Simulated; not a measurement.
# CH6InNTe: a spread of methods and bases, part 2 of 2

Gaussian basis; the settings change from run to run. Earlier steps stand in the parts before.

## 5. wPBEh/def2-TZVPP

This run has atoms shaken by 0.03 Å, a grid of angular degree 11, relativity set to scalar, high accuracy.

The input, in.yaml:

```yaml
crystal:
  periodic: [false, false, false]
  atoms:
    - {symbol: C, position_ang: [-1.270877, 1.267627, 0.332396]}
    - {symbol: In, position_ang: [0.246498, -0.297959, -0.130167]}
    - {symbol: N, position_ang: [1.302412, -1.268056, 1.299024]}
    - {symbol: Te, position_ang: [0.835013, -1.164507, -2.591652]}
    - {symbol: H, position_ang: [-2.190971, 0.840923, -0.070430]}
    - {symbol: H, position_ang: [-1.353519, 1.257893, 1.391723]}
    - {symbol: H, position_ang: [-0.928760, 2.166942, -0.098216]}
    - {symbol: H, position_ang: [2.131845, -1.737376, 1.088288]}
    - {symbol: H, position_ang: [1.420381, -0.862845, 2.209594]}
    - {symbol: H, position_ang: [-0.283771, -0.124652, -3.298971]}
basis:
  gaussian: {orbitals: def2-TZVPP, final_grid: {core_spheres: 5, valence_spheres: 4, degree: 11}}
hamiltonian: {xc: {name: wPBEh}, pseudopotentials: {relativity: scalar}}
accuracy: high
output: {forces: true}
```

The run is started by

```
dft run in.yaml --threads 2 --pin off --events-out ev --progress --plain --max-ram 32768MiB --backend cpu
```

What it wrote:

```text
Functional definition: wPBEh
  name "wPBEh"
  cite "Heyd, Scuseria & Ernzerhof, J. Chem. Phys. 118, 8207 (2003) doi:10.1063/1.1564060"
  cite "Krukau, Vydrov, Izmaylov & Scuseria, J. Chem. Phys. 125, 224106 (2006) doi:10.1063/1.2404663"
  cite "Heyd & Scuseria, J. Chem. Phys. 120, 7274 (2004) doi:10.1063/1.1668634"
  cite "Ernzerhof & Perdew, J. Chem. Phys. 109, 3313 (1998) doi:10.1063/1.476928"
  cite "Perdew, Burke & Ernzerhof, Phys. Rev. Lett. 77, 3865 (1996) doi:10.1103/PhysRevLett.77.3865"
  parent pbe
  parameter a = 0.25
  parameter omega = 0.11/bohr
  exchange = wpbe_x - a*pbe_x_sr(omega) + a*exact_x_sr(omega)
  correlation = pbe_c
4654 factors; integrals over basis functions are off by at most 7.8e-8 eV
140 factors; integrals over basis functions are off by at most 1.6e-9 eV
mean field evaluation 1: about -15076.6181 eV, gradient 8.7e1 eV
mean field evaluation 2: about -15025.4317 eV, gradient 1.4e2 eV
mean field evaluation 4: about -15092.1543 eV, gradient 1.6e1 eV
mean field evaluation 8: about -15092.8292 eV, gradient 2.1e0 eV
mean field evaluation 16: about -15092.8369 eV, gradient 1.2e-3 eV
mean field -15092.83692806 eV, -554.6515268140 hartree, gradient 3.9e-8 eV, S^2 0.000000; 0 other end points of the search recorded, 0 dependent functions left out
the calculation of the forces begins
reference -15092.83693497 eV, -554.6515270678 hartree; 32, 32 occupied and 214, 214 virtual orbitals, 4654 factors
Total energy: -15092.83693497 eV, -554.6515270678 hartree
Relativity: scalar
Atom 0 at    -1.270877     1.267627     0.332396 Å, force     0.510009    -2.654025    -0.289072 eV/Å
Atom 1 at     0.246498    -0.297959    -0.130167 Å, force    -0.405844     0.776345     0.269345 eV/Å
Atom 2 at     1.302412    -1.268056     1.299024 Å, force    -1.212873     0.676939     0.496025 eV/Å
Atom 3 at     0.835013    -1.164507    -2.591652 Å, force    -0.136483     0.046773    -0.429198 eV/Å
Atom 4 at    -2.190971     0.840923    -0.070430 Å, force    -0.079608     0.503335    -0.237802 eV/Å
Atom 5 at    -1.353519     1.257893     1.391723 Å, force     0.038618     0.374115     0.904078 eV/Å
Atom 6 at    -0.928760     2.166942    -0.098216 Å, force    -0.026727     1.155213    -0.432585 eV/Å
Atom 7 at     2.131845    -1.737376     1.088288 Å, force     1.287009    -0.863529    -0.591074 eV/Å
Atom 8 at     1.420381    -0.862845     2.209594 Å, force    -0.196420     0.192172     0.131042 eV/Å
Atom 9 at    -0.283771    -0.124652    -3.298971 Å, force     0.222319    -0.207337     0.179242 eV/Å
Dipole moment:    -0.031836     0.254586     0.271678 e Å
```

It took 37 s on 2 threads of AMD EPYC 7R13, shared host; peak memory 1.9 GiB.

Largest force 2.718 eV/Å, dipole 1.79 D.

## 6. r2SCAN/x2c-TZVPPall

The input, in.yaml:

```yaml
crystal:
  periodic: [false, false, false]
  atoms:
    - {symbol: C, position_ang: [-1.231928, 1.164999, 0.317893]}
    - {symbol: In, position_ang: [0.275797, -0.284673, -0.142587]}
    - {symbol: N, position_ang: [1.320110, -1.251352, 1.287362]}
    - {symbol: Te, position_ang: [0.845208, -1.148741, -2.638607]}
    - {symbol: H, position_ang: [-2.185217, 0.846428, -0.104648]}
    - {symbol: H, position_ang: [-1.333363, 1.276705, 1.397515]}
    - {symbol: H, position_ang: [-0.959796, 2.125565, -0.120947]}
    - {symbol: H, position_ang: [2.159304, -1.758943, 1.055497]}
    - {symbol: H, position_ang: [1.400005, -0.855451, 2.211236]}
    - {symbol: H, position_ang: [-0.290109, -0.114539, -3.262715]}
basis:
  gaussian: {orbitals: x2c-TZVPPall}
hamiltonian: {xc: {name: r2SCAN}}
output: {forces: true}
```

The command is unchanged.

What it wrote:

```text
Functional definition: r2SCAN
  name "r2SCAN"
  cite "Furness, Kaplan, Ning, Perdew & Sun, J. Phys. Chem. Lett. 11, 8208 (2020) doi:10.1021/acs.jpclett.0c02405"
  cite "Furness, Kaplan, Ning, Perdew & Sun, J. Phys. Chem. Lett. 11, 9248 (2020) doi:10.1021/acs.jpclett.0c03077"
  parent r2scan
  parameter k0 = 0.174
  parameter k1 = 0.065
  parameter a1 = 4.9479
  exchange = r2scan_x(k0 = k0, k1 = k1, a1 = a1)
  correlation = r2scan_c
1743 factors; their error is unknown
mean field evaluation 1: about -347513.5925 eV, gradient 9.2e1 eV
mean field evaluation 2: about -347445.6233 eV, gradient 1.6e2 eV
mean field evaluation 4: about -347530.5488 eV, gradient 1.9e1 eV
mean field evaluation 8: about -347531.3414 eV, gradient 2.6e-1 eV
mean field evaluation 16: about -347531.3100 eV, gradient 6.3e-3 eV
mean field -347531.30998059 eV, -12771.5400766040 hartree, gradient 3.0e-5 eV, S^2 0.000000; 0 other end points of the search recorded, 0 dependent functions left out
the calculation of the forces begins
reference -347531.30999365 eV, -12771.5400770840 hartree; 60, 60 occupied and 206, 206 virtual orbitals, 1743 factors
Total energy: -347531.30999365 eV, -12771.5400770840 hartree
Relativity: scalar
Atom 0 at    -1.231928     1.164999     0.317893 Å, force    -0.107170     0.091270     0.044326 eV/Å
Atom 1 at     0.275797    -0.284673    -0.142587 Å, force    -0.015253     0.054316    -0.097263 eV/Å
Atom 2 at     1.320110    -1.251352     1.287362 Å, force     0.008996    -0.086137     0.078941 eV/Å
Atom 3 at     0.845208    -1.148741    -2.638607 Å, force     0.066955    -0.078060    -0.066047 eV/Å
Atom 4 at    -2.185217     0.846428    -0.104648 Å, force     0.024677     0.016078     0.014855 eV/Å
Atom 5 at    -1.333363     1.276705     1.397515 Å, force    -0.001373     0.002192    -0.030758 eV/Å
Atom 6 at    -0.959796     2.125565    -0.120947 Å, force    -0.011383    -0.029428     0.015246 eV/Å
Atom 7 at     2.159304    -1.758943     1.055497 Å, force     0.038895    -0.004397     0.023602 eV/Å
Atom 8 at     1.400005    -0.855451     2.211236 Å, force     0.036488    -0.001380     0.028388 eV/Å
Atom 9 at    -0.290109    -0.114539    -3.262715 Å, force    -0.040831     0.035545    -0.011290 eV/Å
Dipole moment:    -0.038353     0.260124     0.296234 e Å
```

Run time: 15 s. Hardware: 2 threads of AMD EPYC 7R13, shared host.

Largest force 0.148 eV/Å, dipole 1.90 D.

## 7. RPBE/def2-TZVPP

Options: a point charge of 1.00 e beside it, D3(BJ) with three-body dispersion.

in.yaml: that of step 6 with these lines changed.

```diff
@@ -14,4 +14,4 @@
 basis:
-  gaussian: {orbitals: x2c-TZVPPall}
-hamiltonian: {xc: {name: r2SCAN}}
+  gaussian: {orbitals: def2-TZVPP, point_charges: [{charge: 1.00, position_ang: [6.570, 0.180, 0.739]}]}
+hamiltonian: {xc: {name: RPBE}, dispersion: d3bjatm}
 output: {forces: true}
```

The command is unchanged.

What it wrote:

```text
Functional definition: RPBE
  name "RPBE"
  cite "Hammer, Hansen & Nørskov, Phys. Rev. B 59, 7413 (1999) doi:10.1103/PhysRevB.59.7413"
  cite "Perdew, Burke & Ernzerhof, Phys. Rev. Lett. 77, 3865 (1996) doi:10.1103/PhysRevLett.77.3865"
  parameter kappa = 0.804
  parameter beta = 0.06672455060314922
  exchange = rpbe_x(kappa = kappa, mu = beta*pi^2/3)
  correlation = pbe_c(beta = beta)
1463 factors; their error is unknown
mean field evaluation 1: about -15077.2245 eV, gradient 9.9e1 eV
mean field evaluation 2: about -14977.1702 eV, gradient 1.8e2 eV
mean field evaluation 4: about -15096.4915 eV, gradient 2.6e1 eV
mean field evaluation 8: about -15098.1597 eV, gradient 4.2e-1 eV
mean field evaluation 16: about -15098.0205 eV, gradient 5.2e-3 eV
mean field -15098.02046090 eV, -554.8420181322 hartree, gradient 3.9e-5 eV, S^2 0.000000; 0 other end points of the search recorded, 0 dependent functions left out
the calculation of the forces begins
reference -15098.02051812 eV, -554.8420202351 hartree; 32, 32 occupied and 214, 214 virtual orbitals, 1463 factors
Total energy: -15099.64369653 eV, -554.9016709413 hartree
Atom 0 at    -1.231928     1.164999     0.317893 Å, force    -0.044296     0.066652     0.060468 eV/Å
Atom 1 at     0.275797    -0.284673    -0.142587 Å, force    -0.376533     0.224471    -0.573134 eV/Å
Atom 2 at     1.320110    -1.251352     1.287362 Å, force     0.194202    -0.160318     0.161860 eV/Å
Atom 3 at     0.845208    -1.148741    -2.638607 Å, force     0.230097    -0.194648     0.136518 eV/Å
Atom 4 at    -2.185217     0.846428    -0.104648 Å, force    -0.129140    -0.108231    -0.092270 eV/Å
Atom 5 at    -1.333363     1.276705     1.397515 Å, force     0.004256    -0.011887     0.198234 eV/Å
Atom 6 at    -0.959796     2.125565    -0.120947 Å, force     0.085373     0.146242    -0.100463 eV/Å
Atom 7 at     2.159304    -1.758943     1.055497 Å, force     0.227499    -0.262596    -0.076901 eV/Å
Atom 8 at     1.400005    -0.855451     2.211236 Å, force    -0.029642     0.119986     0.349051 eV/Å
Atom 9 at    -0.290109    -0.114539    -3.262715 Å, force    -0.140662     0.180465    -0.039787 eV/Å
Dipole moment:    -0.291849     0.233679     0.206738 e Å
```

Wall time 7.5 s (2 threads of AMD EPYC 7R13, shared host).

Largest force 0.722 eV/Å, dipole 2.05 D.

## 8. RPA/def2-mTZVP

Options: a grid of angular degree 23, relativity set to none, correlated electrons set to outside_noble_gas, the search for lower states set to full.

in.yaml: that of step 7 with these lines changed.

```diff
@@ -14,4 +14,5 @@
 basis:
-  gaussian: {orbitals: def2-TZVPP, point_charges: [{charge: 1.00, position_ang: [6.570, 0.180, 0.739]}]}
-hamiltonian: {xc: {name: RPBE}, dispersion: d3bjatm}
-output: {forces: true}
+  gaussian: {orbitals: def2-mTZVP, final_grid: {core_spheres: 8, valence_spheres: 7, degree: 23}}
+hamiltonian: {xc: {name: HF}, pseudopotentials: {relativity: none}}
+correlation: {method: rpa, electrons: outside_noble_gas}
+scf: {lower_state_search: full}
```

Launched as before.

What it wrote:

```text
Functional definition: HF
  name "HF"
  cite "Fock, Z. Phys. 61, 126 (1930) doi:10.1007/BF01340294"
  parent pbe
  exchange = exact_x
  correlation = 0
1399 factors; integrals over basis functions are off by at most 1.1e-3 eV
mean field evaluation 1: about -15017.8108 eV, gradient 4.5e1 eV
mean field evaluation 2: about -15017.9732 eV, gradient 4.5e1 eV
mean field evaluation 4: about -15022.6807 eV, gradient 3.7e0 eV
mean field evaluation 8: about -15022.7474 eV, gradient 2.6e-1 eV
mean field evaluation 16: about -15022.7480 eV, gradient 1.2e-6 eV
mean field -15022.74797925 eV, -552.0758054532 hartree, gradient 1.2e-6 eV, S^2 0.000000; 0 other end points of the search recorded, 0 dependent functions left out
20 core orbitals not correlated, not the lowest: weight in the atoms' cores, before any rotation towards them, 0.756 or more for the frozen orbitals, at most 0.236 for the correlated occupied ones
reference -15022.74797925 eV, -552.0758054532 hartree; 12, 12 occupied and 96, 96 virtual orbitals, 1399 factors
Total energy: -15037.67928441 eV, -552.6245207968 hartree
```

Wall time 4.3 s (2 threads of AMD EPYC 7R13, shared host).

## 9. The runs in one table

```csv
level,charge,multiplicity,geometry,functions,energy (eV),time
wPBEh/def2-TZVP,0,1,relaxed,198,-15091.766,32 s
PBE0-DH/def2-SVP,0,1,relaxed,110,-15082.336,4.2 s
BLYP/def2-TZVPP,0,1,shaken,246,-15090.635,5.5 s
wPBEh/def2-TZVPP,0,1,shaken,246,-15092.837,37 s
r2SCAN/x2c-TZVPPall,0,1,relaxed,266,-347531.310,15 s
RPBE/def2-TZVPP,0,1,"relaxed, point charge",246,-15099.644,7.5 s
RPA/def2-mTZVP,0,1,relaxed,128,-15037.679,4.3 s
```

## 10. Summary of results

This closing draws on all 2 parts.

| quantity | value |
| --- | --- |
| runs | 7 |
| quickest | PBE0-DH/def2-SVP, 4.2 s |
| slowest | wPBEh/def2-TZVPP, 37 s |
| spread of total energies, same state and geometry | 332493.6 eV |
| dipole, same state and geometry | 1.90 to 1.92 D |

In words: Run time spans a factor of 9, from PBE0-DH/def2-SVP to wPBEh/def2-TZVPP. The jobs differ in tasks and options as well as level. Total energies at one charge and spin differ by 332494 eV between levels, so only differences within one level mean anything. Some of these runs are scalar-relativistic and others not, which shifts the totals of all-electron atoms past neon by eV; core potentials, where a basis has them, take the core out of the total altogether. At the PBE0-D4/def2-TZVP geometry and in the same state, runs without warnings or point charges leave forces up to 0.15 eV/Å (r2SCAN/x2c-TZVPPall), against 4.9 eV/Å where the atoms were moved.
